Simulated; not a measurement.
# Re: response to strain

Aim: deform Re (equal xx and yy strain of -3 %) and compute stress, forces and field gradients with LAPW, PAW and all-electron datasets made for the crystal.

Method: DFT PBE, scalar-relativistic.

## Step 1: The starting structure

It takes space group Fm-3m (No. 225, cubic). The conventional cell has a = 3.950 Å, b = 3.950 Å, c = 3.950 Å, α = 90.00°, β = 90.00°, γ = 90.00°. Re (site symmetry m-3m) has 12 Re at 2.79 Å as nearest neighbours.

Coordinates:

```xyz
1
Lattice="0.0000 1.9750 1.9750 1.9750 0.0000 1.9750 1.9750 1.9750 0.0000" Properties=species:S:1:pos:R:3 pbc="T T T"
Re    0.0000    0.0000    0.0000
```

## Step 2: After the deformation

Space group Fm-3m before, I4/mmm after.

## Step 3: All-electron LAPW

The input, input.yaml:

```yaml
crystal:
  lattice:
    - [0.0, 1.91575, 1.975]
    - [1.91575, 0.0, 1.975]
    - [1.91575, 1.91575, 0.0]
  atoms:
    - { symbol: Re, position: [0.0, 0.0, 0.0] }
kpoints:
  mp_grid: { grid: [14, 14, 14] }
  band_path:
    path:
      - [0.0, 0.0, 0.0]
      - [0.0, 0.5, 0.5]
      - [0.25, 0.75, 0.5]
      - [0.0, 0.5, 0.0]
      - [0.0, 0.0, 0.0]
      - [0.5, 0.5, 0.0]
      - [0.3676125, 0.6323875, 0.0]
      - [-0.3676125, 0.3676125, 0.0]
      - [0.0, 0.0, 0.0]
    npoints: 5
scf:
  occupations: { method: fermi_dirac, width: 0.03 }
hamiltonian:
  xc: pbe
  pseudopotentials: { kind: all_electron, lapw: { basis_error: 0.001 } }
output:
  forces: true
  stress: true
  eigenvalues: true
```

Launch:

```bash
$ dft run input.yaml --threads 1 --pin off --max-ram 3072MiB --backend cpu --events-out ev --progress --plain --runs-dir out
```

The program printed, cut to the lines that bear on the results:

```text
LAPW: plane waves up to 8.712 Å⁻¹, error target 1.0e-3 eV per atom; small_component_spin mean_spin; Re in spheres of 1.355 Å, 45 of its electrons in bands, Dirac shells []
[...]
Pseudopotentials: kind: all_electron
Pseudopotential: Re, LAPW, valence charge 45, Koelling and Harmon's equation, gaussian nucleus
Functional definition: PBE
[...]
Crystal: 1 atoms, lattice volume = 14.497 Å³
Basis set: ecut = 289.1911906558546 eV, 169 PW (Γ), exchange–correlation at level 2
Bands: 27, of which v1, the nominal top of the filled ones, is band 23 counted from 1 (22 counted from 0)
Symmetry: 16 space group operations
Space group: I4/mmm (ITA 139), of the structure as read, at distance tolerance 2.4e-5 Å
k-points: 244 of 2744
[...]
SCF iter   1: F=—  HF=-454153.047885 eV  |F-HF|=—  |Δ(HF+E_count)|=         —  Δρ=3.22e-2  dr2=7.09e-2  ethr=1.57e-4  ⟨swp⟩=3.0  Hψ=40854  notcnv=0
[...]
the basis was enlarged: its passes take 145.3 KiB over the memory plan, 1 of 1 planned eigensolver slots
[...]
SCF iter   8: F=-454152.867055 eV  HF=-454152.867055 eV  |F-HF|=3.13e-8  |Δ(HF+E_count)|=   2.20e-7  Δρ=2.58e-5  dr2=8.21e-8  ethr=2.68e-9  ⟨swp⟩=2.0  Hψ=19423  notcnv=0
[...]
NSCF: frozen V_eff on 41 k-points
SCF converged after 8 iterations
Free energy (F): -454152.867055 eV
[...]
E sigma→0 (E₀):  -454152.865427 eV
Entropy (-TS):   -0.003255 eV (-3.255 meV/atom)
Fermi energy:    31.621342 eV
[...]
--- Forces (eV/Å), atoms counted from 1 ---
  atom   1  Re    -0.00000000     0.00000000     0.00000000
[...]
--- Stress (GPa, compression-positive) ---
       16.182207       0.000000       0.000000
        0.000000      16.182207      -0.000000
        0.000000      -0.000000       7.722362
  P = ⅓ Tr σ = 13.3623 GPa (133.623 kbar)
--- Band table (eV; the first three rows and the last of 244) ---
[...]
```

Wall time 31 s (1 thread of Arm Neoverse V2, shared host); peak memory 0.49 GiB.

In short: pressure 13.36 GPa; no gap.

## Step 4: PAW with frozen cores

The input, input.yaml:

```yaml
crystal:
  lattice:
    - [0.0, 1.91575, 1.975]
    - [1.91575, 0.0, 1.975]
    - [1.91575, 1.91575, 0.0]
  atoms:
    - { symbol: Re, position: [0.0, 0.0, 0.0] }
kpoints:
  mp_grid: { grid: [14, 14, 14] }
scf:
  occupations: { method: fermi_dirac, width: 0.03 }
hamiltonian:
  xc: pbe
  pseudopotentials: { kind: paw }
output:
  forces: true
  stress: true
  eigenvalues: true
  efg: { contact_densities: true }
  write_density: true
  write_potential: true
  elf: true
  volumetric_format: npy
```

Launch:

```bash
$ dft run input.yaml --threads 1 --pin off --max-ram 3072MiB --backend cpu --events-out ev --progress --plain --runs-dir out
```

The program printed, cut to the lines that bear on the results:

```text
Re: output.efg is read without spin–orbit coupling, which moves field gradients at and beside such atoms by some per cent and up to a factor of two; PAW files take it under magnetization.noncollinear and magnetization.spin_orbit
[...]
Pseudopotentials: kind: paw
Pseudopotential: Re, paw, valence charge 15, recommended cutoff 420 eV (normal)
[... 1 set-up line as earlier in the session ...]
[...]
Crystal: 1 atoms, lattice volume = 14.497 Å³
Basis set: ecut = 420 eV, 283 PW (Γ), exchange–correlation on 40×40×40 points (8 copies of the dense FFT grid, shifted against one another)
Bands: 12, of which v1, the nominal top of the filled ones, is band 8 counted from 1 (7 counted from 0)
[... 2 set-up lines as earlier in the session ...]
k-points: 244 of 2744
[...]
SCF converged after 6 iterations
Free energy (F): -10867.981298 eV
[...]
E sigma→0 (E₀):  -10867.979672 eV
Entropy (-TS):   -0.003252 eV (-3.252 meV/atom)
Fermi energy:    24.697719 eV
[...]
--- Forces (eV/Å), atoms counted from 1 ---
  atom   1  Re     0.00000000     0.00000000     0.00000000
[...]
--- Stress (GPa, compression-positive) ---
       16.108441       0.000000       0.000000
        0.000000      16.108441       0.000000
        0.000000       0.000000       7.640401
  P = ⅓ Tr σ = 13.2858 GPa (132.858 kbar)
--- PAW observables at the nuclei: V_zz in 10²¹ V/m², potentials from the cell's mean, atoms counted from 1 ---
  atom   1  Re V_zz =    -3.269352   η = 0.0000   by run symmetry: allowed
            electrostatic potential = -15144.778114 V   contact ρ = 9543542.735221 e/Å³
--- Band table (eV; the first three rows and the last of 244) ---
  k-point 0: bands = ["-55.3483", "-16.6209", "-16.6057", "-16.6057", "14.4514", "22.4290", "22.8928", "22.8928", "25.6780", "26.3203", "37.7021", "42.6498"]
[...]
```

Wall time 4 s (1 thread of Arm Neoverse V2, shared host); peak memory 0.37 GiB.

In short: pressure 13.29 GPa; no gap; Vzz Re -3.27 (η = 0.00) (10²¹ V/m²).

The fields are shown in the conventional cell of this run's space group, carried over from its grid by interpolation.

Density in a lattice plane of the grid's cell (edges 2.71 and 3.95 Å, at 0.000 of the third edge), which holds Re.

Ten even steps from ' ' (0.22 e/Å³) to '@' (6.93 e/Å³):
```
@@@@@@**--..          ..--**@@@@
@@%%##==::..          ..::==##%%
++++==::..              ..::==++
::::....                  ....::
                                
                                
                                
                                
                                
                                
                                
                                
                                
                                
                                
::::....                  ....::
++++==::..              ..::==++
@@%%##==::..          ..::==##%%
@@@@@@**--..          ..--**@@@@
@@@@@@##==::          ::==##@@@@
```
Columns run along the first of these edges and rows up along the second, over one cell in 16 and 20 even steps from the bottom left corner. Atoms in the plane (fractional): Re at (0.00, 0.00).

ELF in the same plane.

Ten even steps from ' ' (0.21) to '@' (0.73):
```
==**@@@@##==..::--::..==##@@@@**
@@@@@@%%++::..::--::..::++%%@@@@
@@@@%%++--....------....--++%%@@
====--......::--==--::......--==
        ..::--======--::..      
    ..::----==========----::..  
....::----====------====----::..
..::::----------------------::::
....::::::--------------::::::..
......::::::----------::::::....
....::::::--------------::::::..
..::::----------------------::::
....::----====------====----::..
    ..::----==========----::..  
        ..::--======--::..      
====--......::--==--::......--==
@@@@%%++--....------....--++%%@@
@@@@@@%%++::..::--::..::++%%@@@@
==**@@@@##==..::--::..==##@@@@**
  --##@@%%==..::--::..==%%@@##--
```
Columns run along the first of these edges and rows up along the second, over one cell in 16 and 20 even steps from the bottom left corner. Atoms in the plane (fractional): Re at (0.00, 0.00).

Both are smooth fields of the valence electrons: close to the nuclei they are not physical.

Outside the cores ELF peaks at 0.45 between the atoms, 1.7 Å from Re.

## Step 5: Datasets made for this crystal

Changes to input.yaml since step 4:

```diff
@@ -13,3 +13,3 @@
   xc: pbe
-  pseudopotentials: { kind: paw }
+  pseudopotentials: { kind: all_electron, datasets: crystal }
 output:
@@ -19,5 +19 @@
   efg: { contact_densities: true }
-  write_density: true
-  write_potential: true
-  elf: true
-  volumetric_format: npy
```

Launch:

```bash
$ dft run input.yaml --threads 1 --pin off --max-ram 3072MiB --backend cpu --events-out ev --progress --plain --runs-dir out
```

The program printed, cut to the lines that bear on the results:

```text
[...]
Re: output.efg is read without spin–orbit coupling, which moves field gradients at and beside such atoms by some per cent and up to a factor of two; PAW files take it under magnetization.noncollinear and magnetization.spin_orbit
[...]
[... 1 set-up line as earlier in the session ...]
Pseudopotential: Re, paw, valence charge 29, recommended cutoff 280 eV (normal), Koelling and Harmon's equation, gaussian nucleus
[... 1 set-up line as earlier in the session ...]
[...]
Crystal: 1 atoms, lattice volume = 14.497 Å³
Basis set: ecut = 280 eV, 169 PW (Γ), exchange–correlation on 32×32×30 points (8 copies of the dense FFT grid, shifted against one another)
Bands: 12, of which v1, the nominal top of the filled ones, is band 8 counted from 1 (7 counted from 0)
[... 2 set-up lines as earlier in the session ...]
k-points: 244 of 2744
[...]
Fermi energy:    31.621391 eV
[...]
  The terms above E_closure are by the made datasets' own strengths, without shells solved beside the bands.
--- Forces (eV/Å), atoms counted from 1 ---
  atom   1  Re    -0.00000000     0.00000000     0.00000000
[...]
--- Stress (GPa, compression-positive) ---
       16.180295       0.000000       0.000000
        0.000000      16.180295       0.000000
        0.000000       0.000000       7.720756
  P = ⅓ Tr σ = 13.3604 GPa (133.604 kbar)
  It holds what live shells' own plane waves past their cutoff add
--- PAW observables at the nuclei: V_zz in 10²¹ V/m², potentials from the cell's mean, atoms counted from 1 ---
  atom   1  Re V_zz =    -3.223663   η = 0.0000   by run symmetry: allowed
            electrostatic potential = -15144.631792 V   contact ρ = 9538648.843432 e/Å³
--- Band table (eV; the first three rows and the last of 244) ---
  k-point 0: bands = ["-48.4409", "-9.7082", "-9.6929", "-9.6929", "21.3753", "29.3533", "29.8167", "29.8167", "32.6012", "33.2437"]
[...]
```

Run time: 19 s. Hardware: 1 thread of Arm Neoverse V2, shared host; peak memory 0.65 GiB.

In short: pressure 13.36 GPa; no gap; Vzz Re -3.22 (η = 0.00) (10²¹ V/m²).

## Step 6: Side by side

Stress (GPa, compression positive):

```
          method     xx     yy    zz    yz    xz    xy
            LAPW  16.18  16.18  7.72  0.00  0.00  0.00
             PAW  16.11  16.11  7.64  0.00  0.00  0.00
crystal datasets  16.18  16.18  7.72  0.00  0.00  0.00
```

| method | pressure (GPa) | Vzz Re (10²¹ V/m²) | SCF cycles, all passes |
| --- | --- | --- | --- |
| LAPW | 13.36 | – | 8 |
| PAW | 13.29 | -3.27 | 6 |
| crystal datasets | 13.36 | -3.22 | 7 |

## Step 7: Summary of results

| quantity | value |
| --- | --- |
| pressure | LAPW 13.36, PAW 13.29, crystal datasets 13.36 GPa |
| largest shear or deviatoric stress (LAPW) | 5.64 GPa |

**Reading.** The largest part of the stress beyond the pressure is 5.64 GPa in size, in the zz component. No run of the undeformed cell stands beside it, so the pressure holds what the given cell had before the change. PAW: stress within 0.08 GPa of LAPW. Crystal datasets: stress within 0.01 GPa of LAPW. Spin-orbit coupling is left out, though the cell holds Re; in elements this heavy it can shift bands and gaps by tenths of an eV.
